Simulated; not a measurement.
**ZnS: rattled cells**

Aim: for ZnS, compute energies and forces of randomly disturbed cells.

Method: DFT r2SCAN, scalar-relativistic, plane waves, PAW.

## Step 1: The system as given

The structure is cubic, space group F-43m (No. 216). The conventional cell has a = 5.409 Å, b = 5.409 Å, c = 5.409 Å, α = 90.00°, β = 90.00°, γ = 90.00°. Zn (site symmetry -43m) has 4 S at 2.34 Å as nearest neighbours. Around S (site symmetry -43m) lie 4 Zn at 2.34 Å.

Structure file:

```xyz
8
Lattice="5.4093 0.0000 0.0000 0.0000 -5.4093 0.0000 0.0000 0.0000 -5.4093" Properties=species:S:1:pos:R:3 pbc="T T T"
Zn    0.0000   -2.7046   -2.7046
Zn    2.7046    0.0000   -2.7046
Zn    2.7046   -2.7046    0.0000
Zn    0.0000    0.0000    0.0000
S     4.0570   -4.0570   -4.0570
S     1.3523   -1.3523   -4.0570
S     1.3523   -4.0570   -1.3523
S     4.0570   -1.3523   -1.3523
```

The cell is taken as given, not relaxed at this level.

## Step 2: The reference: the undisturbed cell on the scan's mesh

File input.yaml:

```yaml
crystal:
  lattice:
    - [5.4093, 0.0, 0.0]
    - [0.0, -5.4093, 0.0]
    - [0.0, 0.0, -5.4093]
  atoms:
    - { symbol: Zn, position: [0.0, 0.5, 0.5] }
    - { symbol: Zn, position: [0.5, 0.0, 0.5] }
    - { symbol: Zn, position: [0.5, 0.5, 0.0] }
    - { symbol: Zn, position: [0.0, 0.0, 0.0] }
    - { symbol: S, position: [0.75, 0.75, 0.75] }
    - { symbol: S, position: [0.25, 0.25, 0.75] }
    - { symbol: S, position: [0.25, 0.75, 0.25] }
    - { symbol: S, position: [0.75, 0.25, 0.25] }
basis:
  ecutwfc: 500
kpoints:
  mp_grid: { grid: [4, 4, 4] }
hamiltonian:
  xc: r2scan
scf:
  occupations: { method: gaussian, width: 0.05 }
output:
  forces: true
  stress: true
  eigenvalues: true
  write_density: true
  write_potential: true
  elf: true
  volumetric_format: npy
```

The run is started by

```sh
dft run input.yaml --threads 2 --pin off --max-ram 5120MiB --backend cpu --events-out ev --progress --plain --runs-dir out
```

The program printed, cut to the lines that bear on the results:

```text
Warning: RAYON_NUM_THREADS=2 ignored (pool sized by the plan → 2); use --threads N
[...]
Pseudopotentials: kind: paw
Pseudopotential: Zn, paw, valence charge 12, recommended cutoff 500 eV (meta_gga), Zn.paw
Pseudopotential: S, paw, valence charge 6, recommended cutoff 500 eV (meta_gga), S.paw
Functional definition: r2SCAN
[...]
Crystal: 8 atoms, lattice volume = 158.279 Å³
Basis set: ecut = 500 eV, 3959 PW (Γ), exchange–correlation on 160×160×160 points (64 copies of the dense FFT grid, shifted against one another)
Bands: 44, of which v1, the nominal top of the filled ones, is band 36 counted from 1 (35 counted from 0)
Symmetry: 96 space group operations
Space group: F-43m (ITA 216), of the structure as read, at distance tolerance 5.4e-5 Å
k-points: 10 of 64 (time reversal used)
[...]
SCF iter   1: F=—  HF=-16933.806594 eV  |F-HF|=—  |Δ(HF+E_count)|=         —  Δρ=1.54e-2  dr2=1.88e-1  dr2_τ=2.53e-2  ethr=1.77e-3  ⟨swp⟩=8.9  Hψ=2000  notcnv=0
[...]
SCF iter   7: F=-16933.795965 eV  HF=-16933.795965 eV  |F-HF|=3.14e-8  |Δ(HF+E_count)|=   6.73e-7  Δρ=7.32e-6  dr2=9.41e-8  dr2_τ=1.45e-9  ethr=1.39e-10  ⟨swp⟩=11.7  Hψ=3424  notcnv=0
[...]
SCF converged after 7 iterations
Free energy (F): -16933.795965 eV
[...]
E sigma→0 (E₀):  -16933.795965 eV
Fermi energy:    6.796705 eV
[...]
--- Forces (eV/Å), atoms counted from 1 ---
  atom   1  Zn     0.00000000     0.00000000     0.00000000
  atom   2  Zn     0.00000000    -0.00000000    -0.00000000
  atom   3  Zn     0.00000000     0.00000000    -0.00000000
  atom   4  Zn     0.00000000     0.00000000    -0.00000000
  atom   5  S     -0.00000000    -0.00000000    -0.00000000
  atom   6  S     -0.00000000     0.00000000    -0.00000000
  atom   7  S     -0.00000000     0.00000000    -0.00000000
  atom   8  S     -0.00000000    -0.00000000    -0.00000000
[...]
--- Stress (GPa, compression-positive) ---
       -0.861753       0.000000      -0.000000
        0.000000      -0.861753       0.000000
       -0.000000       0.000000      -0.861753
  P = ⅓ Tr σ = -0.8618 GPa (-8.618 kbar)
--- Band table (eV; the first three rows and the last of 10) ---
[...]
```

Wall time 34 s (2 threads of Intel Xeon at 2.50GHz (Skylake/Cascade Lake), shared host); peak memory 0.65 GiB.

Density in a lattice plane of the grid's cell (edges 5.41 and 5.41 Å, at 0.000 of the third edge), which holds Zn.

Values in e/Å³, 12 rows by 12 columns:
```
 7.27  1.87  0.32  0.12  0.06  0.03  0.02  0.03  0.06  0.12  0.32  1.87
 0.47  0.32  0.21  0.16  0.11  0.06  0.05  0.06  0.11  0.16  0.21  0.32
 0.12  0.12  0.16  0.18  0.16  0.12  0.12  0.12  0.16  0.18  0.16  0.12
 0.05  0.06  0.11  0.16  0.21  0.32  0.47  0.32  0.21  0.16  0.11  0.06
 0.02  0.03  0.06  0.12  0.32  1.87  7.27  1.87  0.32  0.12  0.06  0.03
 0.00  0.02  0.05  0.12  0.47  7.27 46.22  7.27  0.47  0.12  0.05  0.02
 0.02  0.03  0.06  0.12  0.32  1.87  7.27  1.87  0.32  0.12  0.06  0.03
 0.05  0.06  0.11  0.16  0.21  0.32  0.47  0.32  0.21  0.16  0.11  0.06
 0.12  0.12  0.16  0.18  0.16  0.12  0.12  0.12  0.16  0.18  0.16  0.12
 0.47  0.32  0.21  0.16  0.11  0.06  0.05  0.06  0.11  0.16  0.21  0.32
 7.27  1.87  0.32  0.12  0.06  0.03  0.02  0.03  0.06  0.12  0.32  1.87
46.22  7.27  0.47  0.12  0.05  0.02  0.00  0.02  0.05  0.12  0.47  7.27
```
Columns run along the first of these edges and rows up along the second, over one cell in 12 and 12 even steps from the bottom left corner. Atoms in the plane (fractional): Zn at (0.50, 0.50), Zn at (0.00, 0.00).

ELF in the same plane.

Values, 12 rows by 12 columns:
```
0.02 0.09 0.16 0.21 0.13 0.04 0.02 0.04 0.13 0.21 0.16 0.09
0.15 0.16 0.30 0.47 0.36 0.13 0.05 0.13 0.36 0.47 0.30 0.16
0.12 0.21 0.47 0.59 0.47 0.21 0.12 0.21 0.47 0.59 0.47 0.21
0.05 0.13 0.36 0.47 0.30 0.16 0.15 0.16 0.30 0.47 0.36 0.13
0.02 0.04 0.13 0.21 0.16 0.09 0.02 0.09 0.16 0.21 0.13 0.04
0.01 0.02 0.05 0.12 0.15 0.02 0.00 0.02 0.15 0.12 0.05 0.02
0.02 0.04 0.13 0.21 0.16 0.09 0.02 0.09 0.16 0.21 0.13 0.04
0.05 0.13 0.36 0.47 0.30 0.16 0.15 0.16 0.30 0.47 0.36 0.13
0.12 0.21 0.47 0.59 0.47 0.21 0.12 0.21 0.47 0.59 0.47 0.21
0.15 0.16 0.30 0.47 0.36 0.13 0.05 0.13 0.36 0.47 0.30 0.16
0.02 0.09 0.16 0.21 0.13 0.04 0.02 0.04 0.13 0.21 0.16 0.09
0.00 0.02 0.15 0.12 0.05 0.02 0.01 0.02 0.05 0.12 0.15 0.02
```
Columns run along the first of these edges and rows up along the second, over one cell in 12 and 12 even steps from the bottom left corner. Atoms in the plane (fractional): Zn at (0.50, 0.50), Zn at (0.00, 0.00).

Both are smooth fields of the valence electrons: close to the nuclei they are not physical.

The highest ELF values outside the cores: 0.90 on the S–Zn line, 0.8 Å from S.

The cell is repeated 4 times, 8 atoms in all. The reference gives a free energy of -16933.7960 eV, pressure -0.86 GPa, largest force 0.000 eV/Å and gap on the mesh 2.65 eV.

## Step 3: The scan: rattled cells

All atoms are moved at random with no net shift, in some cells together with a random strain.

## Step 4: rms move = 0.432 Å

File input.yaml:

```yaml
crystal:
  lattice:
    - [5.3011152047, -0.2178399653, 0.0457305012]
    - [0.2178399653, -5.0283286338, -0.0390607165]
    - [-0.0457305012, -0.0390607165, -5.3429501391]
  atoms:
    - { symbol: Zn, position: [-0.0424127325, 0.5386604511, 0.4758886697] }
    - { symbol: Zn, position: [0.5277800828, 0.0221806091, 0.4775074288] }
    - { symbol: Zn, position: [0.4532396767, 0.5182310756, 0.1388171565] }
    - { symbol: Zn, position: [-0.0003350933, 0.0088406901, -0.0722001788] }
    - { symbol: S, position: [0.7290226211, 0.7143888105, 0.6890071255] }
    - { symbol: S, position: [0.3045291923, 0.2146504754, 0.8279532678] }
    - { symbol: S, position: [0.2856615583, 0.7300050467, 0.2430597286] }
    - { symbol: S, position: [0.7425146946, 0.2530428415, 0.2199668019] }
basis:
  ecutwfc: 500
kpoints:
  mp_grid: { grid: [4, 4, 4] }
hamiltonian:
  xc: r2scan
scf:
  occupations: { method: gaussian, width: 0.05 }
output:
  forces: true
  stress: true
  eigenvalues: true
```

The run is started by

```sh
dft run input.yaml --threads 2 --pin off --max-ram 5120MiB --backend cpu --events-out ev --progress --plain --runs-dir out
```

The program printed, cut to the lines that bear on the results:

```text
Warning: RAYON_NUM_THREADS=2 ignored (pool sized by the plan → 2); use --threads N
[...]
[... 4 set-up lines as earlier in the session ...]
[...]
Crystal: 8 atoms, lattice volume = 142.147 Å³
Basis set: ecut = 500 eV, 3609 PW (Γ), exchange–correlation on 160×160×160 points (64 copies of the dense FFT grid, shifted against one another)
Bands: 44, of which v1, the nominal top of the filled ones, is band 36 counted from 1 (35 counted from 0)
Symmetry: 1 space group operations
Space group: P1 (ITA 1), of the structure as read, at distance tolerance 5.2e-5 Å
k-points: 36 of 64 (time reversal used)
[...]
SCF converged after 9 iterations
Free energy (F): -16918.880757 eV
[...]
E sigma→0 (E₀):  -16918.880757 eV
Fermi energy:    8.300241 eV
[...]
--- Forces (eV/Å), atoms counted from 1 ---
  atom   1  Zn     5.72753361     3.79763011     4.42958409
  atom   2  Zn    -1.68347399    -0.73867609    -0.40131223
  atom   3  Zn    24.19913910    31.19740827    20.10416141
  atom   4  Zn    -1.80858412     1.61306145    -0.42328775
  atom   5  S     -2.84739498    -2.85317361    -7.09061882
  atom   6  S      0.61599970    -1.53623253     2.59856925
  atom   7  S    -29.02410348   -34.12094594   -18.72393222
  atom   8  S      4.82078383     2.64080209    -0.49324987
[...]
--- Stress (GPa, compression-positive) ---
       46.437291      43.686615      22.702199
       43.686615      56.640263      21.459721
       22.702199      21.459722      24.041356
  P = ⅓ Tr σ = 42.3730 GPa (423.730 kbar)
--- Band table (eV; the first three rows and the last of 36) ---
[...]
```

It took 79 s on 2 threads of Intel Xeon at 2.50GHz (Skylake/Cascade Lake), shared host; peak memory 0.71 GiB.

## Step 5: At rms move = 0.256 Å

File input.yaml:

```yaml
crystal:
  lattice:
    - [5.4093, 0.0, 0.0]
    - [0.0, -5.4093, 0.0]
    - [0.0, 0.0, -5.4093]
  atoms:
    - { symbol: Zn, position: [-0.0235922484, 0.5113782637, 0.5480690199] }
    - { symbol: Zn, position: [0.4994894207, -0.0048514185, 0.482835164] }
    - { symbol: Zn, position: [0.5276133233, 0.4916188268, -0.0107460999] }
    - { symbol: Zn, position: [-0.0168384391, -0.0119993889, 0.0155522977] }
    - { symbol: S, position: [0.7682276354, 0.7989395638, 0.7814299306] }
    - { symbol: S, position: [0.2483946214, 0.2238981265, 0.7458777967] }
    - { symbol: S, position: [0.2053486614, 0.7296921477, 0.183974486] }
    - { symbol: S, position: [0.7913570253, 0.2613238789, 0.253007405] }
basis:
  ecutwfc: 500
kpoints:
  mp_grid: { grid: [4, 4, 4] }
hamiltonian:
  xc: r2scan
scf:
  occupations: { method: gaussian, width: 0.05 }
output:
  forces: true
  stress: true
  eigenvalues: true
```

The run is started by

```sh
dft run input.yaml --threads 2 --pin off --max-ram 5120MiB --backend cpu --events-out ev --progress --plain --runs-dir out
```

The program printed, cut to the lines that bear on the results:

```text
[...]
SCF converged after 9 iterations
Free energy (F): -16931.632165 eV
[...]
E sigma→0 (E₀):  -16931.632165 eV
Fermi energy:    6.728099 eV
[...]
--- Forces (eV/Å), atoms counted from 1 ---
  atom   1  Zn     0.95901493     0.04787712     0.49745096
  atom   2  Zn    -0.24398179    -0.01166429     0.45014734
  atom   3  Zn    -0.63353620     0.07003806    -0.04526061
  atom   4  Zn     1.54214592    -3.36248629    -0.79630130
  atom   5  S     -3.35074877     2.87944907     3.59670972
  atom   6  S      0.47374125    -1.09393532     0.12821163
  atom   7  S      3.11662185     1.71644906    -3.26165183
  atom   8  S     -1.86322354    -0.24571974    -0.56931992
[...]
--- Stress (GPa, compression-positive) ---
        2.320198       1.014882      -3.713355
        1.014882       2.910372       1.207936
       -3.713354       1.207936       2.189636
  P = ⅓ Tr σ = 2.4734 GPa (24.734 kbar)
--- Band table (eV; the first three rows and the last of 36) ---
[...]
```

It took 77 s on 2 threads of Intel Xeon at 2.50GHz (Skylake/Cascade Lake), shared host; peak memory 0.72 GiB.

## Step 6: rms move = 0.537 Å

File input.yaml:

```yaml
crystal:
  lattice:
    - [5.6291012116, 0.0809186002, -0.2248550328]
    - [-0.0809186002, -5.5707187112, -0.0567537807]
    - [0.2248550328, -0.0567537807, -5.5534197079]
  atoms:
    - { symbol: Zn, position: [0.0199971604, 0.551016995, 0.4155820688] }
    - { symbol: Zn, position: [0.5529740303, -0.0804164257, 0.5357913107] }
    - { symbol: Zn, position: [0.3975227641, 0.4610096438, -0.0524559764] }
    - { symbol: Zn, position: [0.0309474004, 0.0880577542, 0.0296702651] }
    - { symbol: S, position: [0.6893451595, 0.7772001705, 0.7733332296] }
    - { symbol: S, position: [0.3628933813, 0.1971169352, 0.736801513] }
    - { symbol: S, position: [0.2620625972, 0.7912655707, 0.2368004917] }
    - { symbol: S, position: [0.6842575068, 0.2147493563, 0.3244770977] }
basis:
  ecutwfc: 500
kpoints:
  mp_grid: { grid: [4, 4, 4] }
hamiltonian:
  xc: r2scan
scf:
  occupations: { method: gaussian, width: 0.05 }
output:
  forces: true
  stress: true
  eigenvalues: true
```

The run is started by

```sh
dft run input.yaml --threads 2 --pin off --max-ram 5120MiB --backend cpu --events-out ev --progress --plain --runs-dir out
```

The program printed, cut to the lines that bear on the results:

```text
[...]
SCF converged after 10 iterations
Free energy (F): -16925.466520 eV
[...]
E sigma→0 (E₀):  -16925.466520 eV
Fermi energy:    5.346032 eV
[...]
--- Forces (eV/Å), atoms counted from 1 ---
  atom   1  Zn    -2.64523986     1.72671958    -1.63609920
  atom   2  Zn    -5.26551529    -2.72315639     8.85386538
  atom   3  Zn     1.80045131    -5.21378671    -3.50889474
  atom   4  Zn    -0.69053977     0.34142434    -0.12612140
  atom   5  S      7.35082656     7.48207034    -9.30726039
  atom   6  S     -4.72185349     1.58774646     1.23770528
  atom   7  S      0.74547924     0.03031024     0.97377570
  atom   8  S      3.42639329    -3.23130216     3.51299568
[...]
--- Stress (GPa, compression-positive) ---
        1.245416       3.886363      -5.373534
        3.886363      13.597389      -6.540008
       -5.373534      -6.540008      15.417242
  P = ⅓ Tr σ = 10.0867 GPa (100.867 kbar)
--- Band table (eV; the first three rows and the last of 36) ---
[...]
```

Run time: 77 s. Hardware: 2 threads of Intel Xeon at 2.50GHz (Skylake/Cascade Lake), shared host; peak memory 0.86 GiB.

(Continued in part 2 of 2.)
